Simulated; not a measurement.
**C₂H₇FGeO: single points with varied inputs**

Aim: run C₂H₇FGeO under a spread of inputs, and see what each costs and gives.

The runs use an electronic-structure code, Gaussian basis; the settings change from run to run.

### 1 The molecule

The structure was relaxed beforehand with PBE0-D4 in a triple-zeta def2 set.

SMILES `[CH3][Ge]([CH3])([OH])[F]`, 12 atoms, charge 0, spin multiplicity 1.

Atoms are counted from 1 here; the program's logs count them from 0.

Bond lengths: C1–Ge2 1.936 Å, C1–H6 1.091 Å, C1–H7 1.091 Å, C1–H8 1.091 Å, Ge2–C3 1.927 Å, Ge2–O4 1.771 Å, Ge2–F5 1.750 Å, C3–H9 1.090 Å, C3–H10 1.090 Å, C3–H11 1.091 Å, O4–H12 0.960 Å. Angles: Ge2–C1–H6 110.1°, Ge2–C1–H7 110.3°, Ge2–C1–H8 109.8°, H6–C1–H7 109.1°, H6–C1–H8 108.6°, H7–C1–H8 109.0°, C1–Ge2–C3 118.8°, C1–Ge2–O4 112.1°, C1–Ge2–F5 105.1°, C3–Ge2–O4 106.2°, C3–Ge2–F5 107.9°, O4–Ge2–F5 106.0°, Ge2–C3–H9 110.3°, Ge2–C3–H10 109.1°, Ge2–C3–H11 110.2°, H9–C3–H10 109.2°, H9–C3–H11 109.1°, H10–C3–H11 108.9° and more.

### 2 PBEsol/def2-TZVPD

Set apart from the defaults: atoms shaken by 0.15 Å, D3(BJ) with three-body dispersion.

in.yaml reads:

```yaml
crystal:
  periodic: [false, false, false]
  atoms:
    - {symbol: C, position_ang: [-1.659179, 0.559377, 0.020321]}
    - {symbol: Ge, position_ang: [0.145882, 0.012731, -0.139003]}
    - {symbol: C, position_ang: [1.198377, -0.042180, 1.392514]}
    - {symbol: O, position_ang: [0.858938, -0.847019, -1.503730]}
    - {symbol: F, position_ang: [0.844791, 1.543685, -0.821057]}
    - {symbol: H, position_ang: [-1.641270, 1.174403, 0.757805]}
    - {symbol: H, position_ang: [-2.075345, -0.558052, 0.134398]}
    - {symbol: H, position_ang: [-2.107551, 0.894743, -1.085452]}
    - {symbol: H, position_ang: [1.145856, 0.526233, 2.052508]}
    - {symbol: H, position_ang: [2.338698, -0.512023, 0.871435]}
    - {symbol: H, position_ang: [0.978514, -1.585088, 1.753598]}
    - {symbol: H, position_ang: [0.189054, -1.021319, -2.643288]}
basis:
  gaussian: {orbitals: def2-TZVPD}
hamiltonian: {xc: {name: PBEsol}, dispersion: d3bjatm}
```

Command:

```console
> dft run in.yaml --threads 2 --pin off --events-out ev --progress --plain --max-ram 32768MiB --backend cuda --devices 0, --max-vram 18GiB
```

Standard output:

```text
Functional definition: PBEsol
  name "PBEsol"
  cite "Perdew et al., Phys. Rev. Lett. 100, 136406 (2008) doi:10.1103/PhysRevLett.100.136406"
  cite "Perdew, Burke & Ernzerhof, Phys. Rev. Lett. 77, 3865 (1996) doi:10.1103/PhysRevLett.77.3865"
  parent pbesol
  exchange = pbesol_x
  correlation = pbesol_c
1459 factors; their error is unknown
mean field evaluation 1: about -63361.7456 eV, gradient 1.1e2 eV
mean field evaluation 2: about -63252.1258 eV, gradient 2.3e2 eV
mean field evaluation 4: about -63385.5776 eV, gradient 2.6e1 eV
mean field evaluation 8: about -63387.0936 eV, gradient 9.3e-1 eV
mean field evaluation 16: about -63387.0698 eV, gradient 1.2e-3 eV
mean field -63387.06980859 eV, -2329.4318501667 hartree, gradient 2.3e-5 eV, S^2 0.000000; 0 other end points of the search recorded, 0 dependent functions left out
reference -63387.06986995 eV, -2329.4318524214 hartree; 34, 34 occupied and 237, 237 virtual orbitals, 1459 factors
Total energy: -63387.17152572 eV, -2329.4355882022 hartree
```

It took 3.5 s on 1 × H100 (card shared with other runs) with 2 threads of AMD EPYC 7R13, shared host; peak host memory 0.82 GiB.

### 3 SPW92/def2-TZVP

Options: charge +1, multiplicity 2, restricted open-shell orbitals.

in.yaml reads:

```yaml
crystal:
  periodic: [false, false, false]
  atoms:
    - {symbol: C, position_ang: [-1.657347, 0.371164, -0.151219]}
    - {symbol: Ge, position_ang: [0.257415, 0.145273, -0.328115]}
    - {symbol: C, position_ang: [1.282720, -0.346777, 1.227198]}
    - {symbol: O, position_ang: [0.675518, -1.027643, -1.587421]}
    - {symbol: F, position_ang: [0.847550, 1.693015, -0.893328]}
    - {symbol: H, position_ang: [-1.877337, 1.127459, 0.603400]}
    - {symbol: H, position_ang: [-2.123923, -0.570485, 0.141327]}
    - {symbol: H, position_ang: [-2.080900, 0.696215, -1.102401]}
    - {symbol: H, position_ang: [1.152262, 0.393766, 2.016753]}
    - {symbol: H, position_ang: [2.337318, -0.399127, 0.956487]}
    - {symbol: H, position_ang: [0.963187, -1.322283, 1.596068]}
    - {symbol: H, position_ang: [0.300438, -0.815776, -2.444948]}
basis:
  gaussian: {orbitals: def2-TZVP}
total_charge: 1
magnetization: {spin_polarized: false, initial_magnetization: 1}
hamiltonian: {xc: {name: SPW92}}
```

Command:

```console
> dft run in.yaml --threads 2 --pin off --events-out ev --progress --plain --max-ram 32768MiB --backend cpu
```

Standard output:

```text
Functional definition: SPW92
  name "SPW92"
  cite "Dirac, Proc. Camb. Phil. Soc. 26, 376 (1930) doi:10.1017/S0305004100016108"
  cite "Slater, Phys. Rev. 81, 385 (1951) doi:10.1103/PhysRev.81.385"
  cite "Perdew & Wang, Phys. Rev. B 45, 13244 (1992) doi:10.1103/PhysRevB.45.13244"
  exchange = slater_x
  correlation = pw_c
1333 factors; their error is unknown
mean field evaluation 1: about -63300.0680 eV, gradient 1.2e2 eV
mean field evaluation 2: about -63224.8424 eV, gradient 2.2e2 eV
mean field evaluation 4: about -63325.3574 eV, gradient 2.5e1 eV
mean field evaluation 8: about -63326.8314 eV, gradient 2.6e0 eV
mean field evaluation 16: about -63326.8180 eV, gradient 7.1e-3 eV
mean field evaluation 32: about -63325.3548 eV, gradient 4.1e0 eV
mean field evaluation 64: about -63276.8849 eV, gradient 1.1e2 eV
mean field -63326.81795928 eV, -2327.2176355446 hartree, gradient 6.9e-5 eV, S^2 0.750000; 6 other end points of the search recorded, 0 dependent functions left out
reference -63326.81799535 eV, -2327.2176368701 hartree; 34, 33 occupied and 180, 181 virtual orbitals, 1333 factors
Total energy: -63326.81799535 eV, -2327.2176368701 hartree
```

Wall time 8.5 s (2 threads of AMD EPYC 7R13, shared host); peak memory 0.43 GiB.

### 4 BHLYP/x2c-TZVPPall

Set apart from the defaults: density fitting with cc-pVTZ-jkfit.

Edit in.yaml of step 3 so:

```diff
@@ -16,5 +16,3 @@
 basis:
-  gaussian: {orbitals: def2-TZVP}
-total_charge: 1
-magnetization: {spin_polarized: false, initial_magnetization: 1}
-hamiltonian: {xc: {name: SPW92}}
+  gaussian: {orbitals: x2c-TZVPPall, fitting: {mean_field: cc-pVTZ-jkfit}}
+hamiltonian: {xc: {name: BHLYP}}
```

Launched as before.

Standard output:

```text
Functional definition: BHLYP
  name "BHLYP"
  cite "Becke, J. Chem. Phys. 98, 1372 (1993) doi:10.1063/1.464304"
  cite "Becke, Phys. Rev. A 38, 3098 (1988) doi:10.1103/PhysRevA.38.3098"
  cite "Lee, Yang & Parr, Phys. Rev. B 37, 785 (1988) doi:10.1103/PhysRevB.37.785"
  parameter a = 0.5
  exchange = (1 - a)*b88_x + a*exact_x
  correlation = lyp_c
733 factors; integrals over basis functions are off by at most 8.4e-1 eV
mean field evaluation 1: about -64059.8122 eV, gradient 7.4e1 eV
mean field evaluation 2: about -64059.5468 eV, gradient 7.9e1 eV
mean field evaluation 4: about -64069.4807 eV, gradient 1.8e0 eV
mean field evaluation 8: about -64069.4876 eV, gradient 6.2e-2 eV
mean field -64069.48764458 eV, -2354.5102430799 hartree, gradient 2.3e-5 eV, S^2 0.000000; 0 other end points of the search recorded, 0 dependent functions left out
reference -64069.48783108 eV, -2354.5102499334 hartree; 34, 34 occupied and 236, 236 virtual orbitals, 733 factors
Total energy: -64069.48783108 eV, -2354.5102499334 hartree
Relativity: scalar
```

Wall time 4.6 s (2 threads of AMD EPYC 7R13, shared host); peak memory 0.52 GiB.

### 5 PBE/def2-mTZVPP

Options: D3(BJ) dispersion.

Edit in.yaml of step 4 so:

```diff
@@ -16,3 +16,4 @@
 basis:
-  gaussian: {orbitals: x2c-TZVPPall, fitting: {mean_field: cc-pVTZ-jkfit}}
-hamiltonian: {xc: {name: BHLYP}}
+  gaussian: {orbitals: def2-mTZVPP}
+hamiltonian: {xc: {name: PBE}, dispersion: d3bj}
+output: {forces: true}
```

The command is unchanged.

Standard output (excerpt; [...] marks lines left out):

```text
Functional definition: PBE
  name "PBE"
  cite "Perdew, Burke & Ernzerhof, Phys. Rev. Lett. 77, 3865 (1996) doi:10.1103/PhysRevLett.77.3865"
  parent pbe
[...]
1420 factors; their error is unknown
[...]
mean field -63459.05755386 eV, -2332.0773510103 hartree, gradient 1.4e-5 eV, S^2 0.000000; 0 other end points of the search recorded, 0 dependent functions left out
[...]
reference -63459.05758860 eV, -2332.0773522869 hartree; 34, 34 occupied and 123, 123 virtual orbitals, 1420 factors
Total energy: -63459.27698930 eV, -2332.0854151140 hartree
Atom 0 at    -1.657347     0.371164    -0.151219 Å, force    -0.085868     0.003335     0.026630 eV/Å
Atom 1 at     0.257415     0.145273    -0.328115 Å, force    -0.313202    -0.145219     0.429318 eV/Å
Atom 2 at     1.282720    -0.346777     1.227198 Å, force     0.037516    -0.046114     0.058595 eV/Å
Atom 3 at     0.675518    -1.027643    -1.587421 Å, force     0.446963    -0.667267     0.005483 eV/Å
Atom 4 at     0.847550     1.693015    -0.893328 Å, force     0.291062     0.765076    -0.255563 eV/Å
Atom 5 at    -1.877337     1.127459     0.603400 Å, force    -0.069760     0.182107     0.178799 eV/Å
Atom 6 at    -2.123923    -0.570485     0.141327 Å, force    -0.123913    -0.218947     0.068949 eV/Å
Atom 7 at    -2.080900     0.696215    -1.102401 Å, force    -0.107434     0.078597    -0.220030 eV/Å
Atom 8 at     1.152262     0.393766     2.016753 Å, force    -0.026014     0.173199     0.187270 eV/Å
Atom 9 at     2.337318    -0.399127     0.956487 Å, force     0.259738    -0.015260    -0.049465 eV/Å
Atom 10 at     0.963187    -1.322283     1.596068 Å, force    -0.064383    -0.233973     0.101424 eV/Å
Atom 11 at     0.300438    -0.815776    -2.444948 Å, force    -0.244706     0.124464    -0.531411 eV/Å
Dipole moment:    -0.367965    -0.175637     0.215311 e Å
```

Wall time 2.5 s (2 threads of AMD EPYC 7R13, shared host).

Largest force 0.858 eV/Å, dipole 2.21 D.

### 6 wB97X/def2-TZVPD

Options: atoms shaken by 0.15 Å, relativity set to scalar, the search for lower states set to light.

in.yaml reads:

```yaml
crystal:
  periodic: [false, false, false]
  atoms:
    - {symbol: C, position_ang: [-1.662913, 0.385852, 0.052092]}
    - {symbol: Ge, position_ang: [0.239733, 0.039449, -0.523333]}
    - {symbol: C, position_ang: [1.410040, -0.306857, 1.337781]}
    - {symbol: O, position_ang: [0.709399, -0.958327, -1.701148]}
    - {symbol: F, position_ang: [0.752231, 1.893902, -0.950075]}
    - {symbol: H, position_ang: [-1.653173, 1.034522, 0.625369]}
    - {symbol: H, position_ang: [-2.177841, -0.385334, 0.426616]}
    - {symbol: H, position_ang: [-1.978995, 0.788939, -1.257895]}
    - {symbol: H, position_ang: [1.205840, 0.423060, 2.107305]}
    - {symbol: H, position_ang: [2.355046, -0.221849, 0.901690]}
    - {symbol: H, position_ang: [0.783056, -1.315197, 1.785445]}
    - {symbol: H, position_ang: [0.118023, -0.663392, -2.555052]}
basis:
  gaussian: {orbitals: def2-TZVPD}
hamiltonian: {xc: {name: wB97X}, pseudopotentials: {relativity: scalar}}
scf: {lower_state_search: light}
output: {forces: true}
```

Command:

```console
> dft run in.yaml --threads 2 --pin off --events-out ev --progress --plain --max-ram 32768MiB --backend cuda --devices 0, --max-vram 18GiB
```

Standard output (excerpt; [...] marks lines left out):

```text
Functional definition: wB97X
  name "wB97X"
  cite "Chai & Head-Gordon, J. Chem. Phys. 128, 084106 (2008) doi:10.1063/1.2834918"
  cite "Becke, J. Chem. Phys. 107, 8554 (1997) doi:10.1063/1.475007"
[...]
  # The coefficients of nought are those of the uniform gas.
[...]
      + exact_x_lr(omega)
[...]
      + integral(e_c_pw_opposite_spin*poly(b97_u_opposite, 1, cos1, cos2, cos3, cos4))
1500 factors; their error is unknown
521 factors; integrals over basis functions are off by at most 2.4e-5 eV
[...]
mean field -63941.54004956 eV, -2349.8082556887 hartree, gradient 1.1e-5 eV, S^2 0.000000; 0 other end points of the search recorded, 0 dependent functions left out
[...]
reference -63941.53999813 eV, -2349.8082537988 hartree; 34, 34 occupied and 237, 237 virtual orbitals, 1500 factors
Total energy: -63941.53999813 eV, -2349.8082537988 hartree
Relativity: scalar
[...]
Atom 2 at     1.410040    -0.306857     1.337781 Å, force    -5.494820    -2.051174    -0.970004 eV/Å
Atom 3 at     0.709399    -0.958327    -1.701148 Å, force    -1.316224    -1.680392    -7.428776 eV/Å
Atom 4 at     0.752231     1.893902    -0.950075 Å, force    -0.816941    -2.847761     0.231476 eV/Å
Atom 5 at    -1.653173     1.034522     0.625369 Å, force     0.306815    11.882335     9.311669 eV/Å
Atom 6 at    -2.177841    -0.385334     0.426616 Å, force    -2.076222    -3.300516     0.600022 eV/Å
Atom 7 at    -1.978995     0.788939    -1.257895 Å, force     0.072436    -1.121524     4.542924 eV/Å
Atom 8 at     1.205840     0.423060     2.107305 Å, force    -0.026019     0.627017    -0.271337 eV/Å
Atom 9 at     2.355046    -0.221849     0.901690 Å, force     1.867139    -0.968054     0.162815 eV/Å
Atom 10 at     0.783056    -1.315197     1.785445 Å, force     2.843365     2.325408    -1.552538 eV/Å
Atom 11 at     0.118023    -0.663392    -2.555052 Å, force     2.477353    -1.521477     2.753598 eV/Å
Dipole moment:    -0.490522    -0.529066    -0.016273 e Å
```

Run time: 6.5 s. Hardware: 1 × H100 (card shared with other runs) with 2 threads of AMD EPYC 7R13, shared host; peak host memory 0.94 GiB.

Largest force 17.855 eV/Å, dipole 3.47 D.

(Part 1 of 2 ends here.)
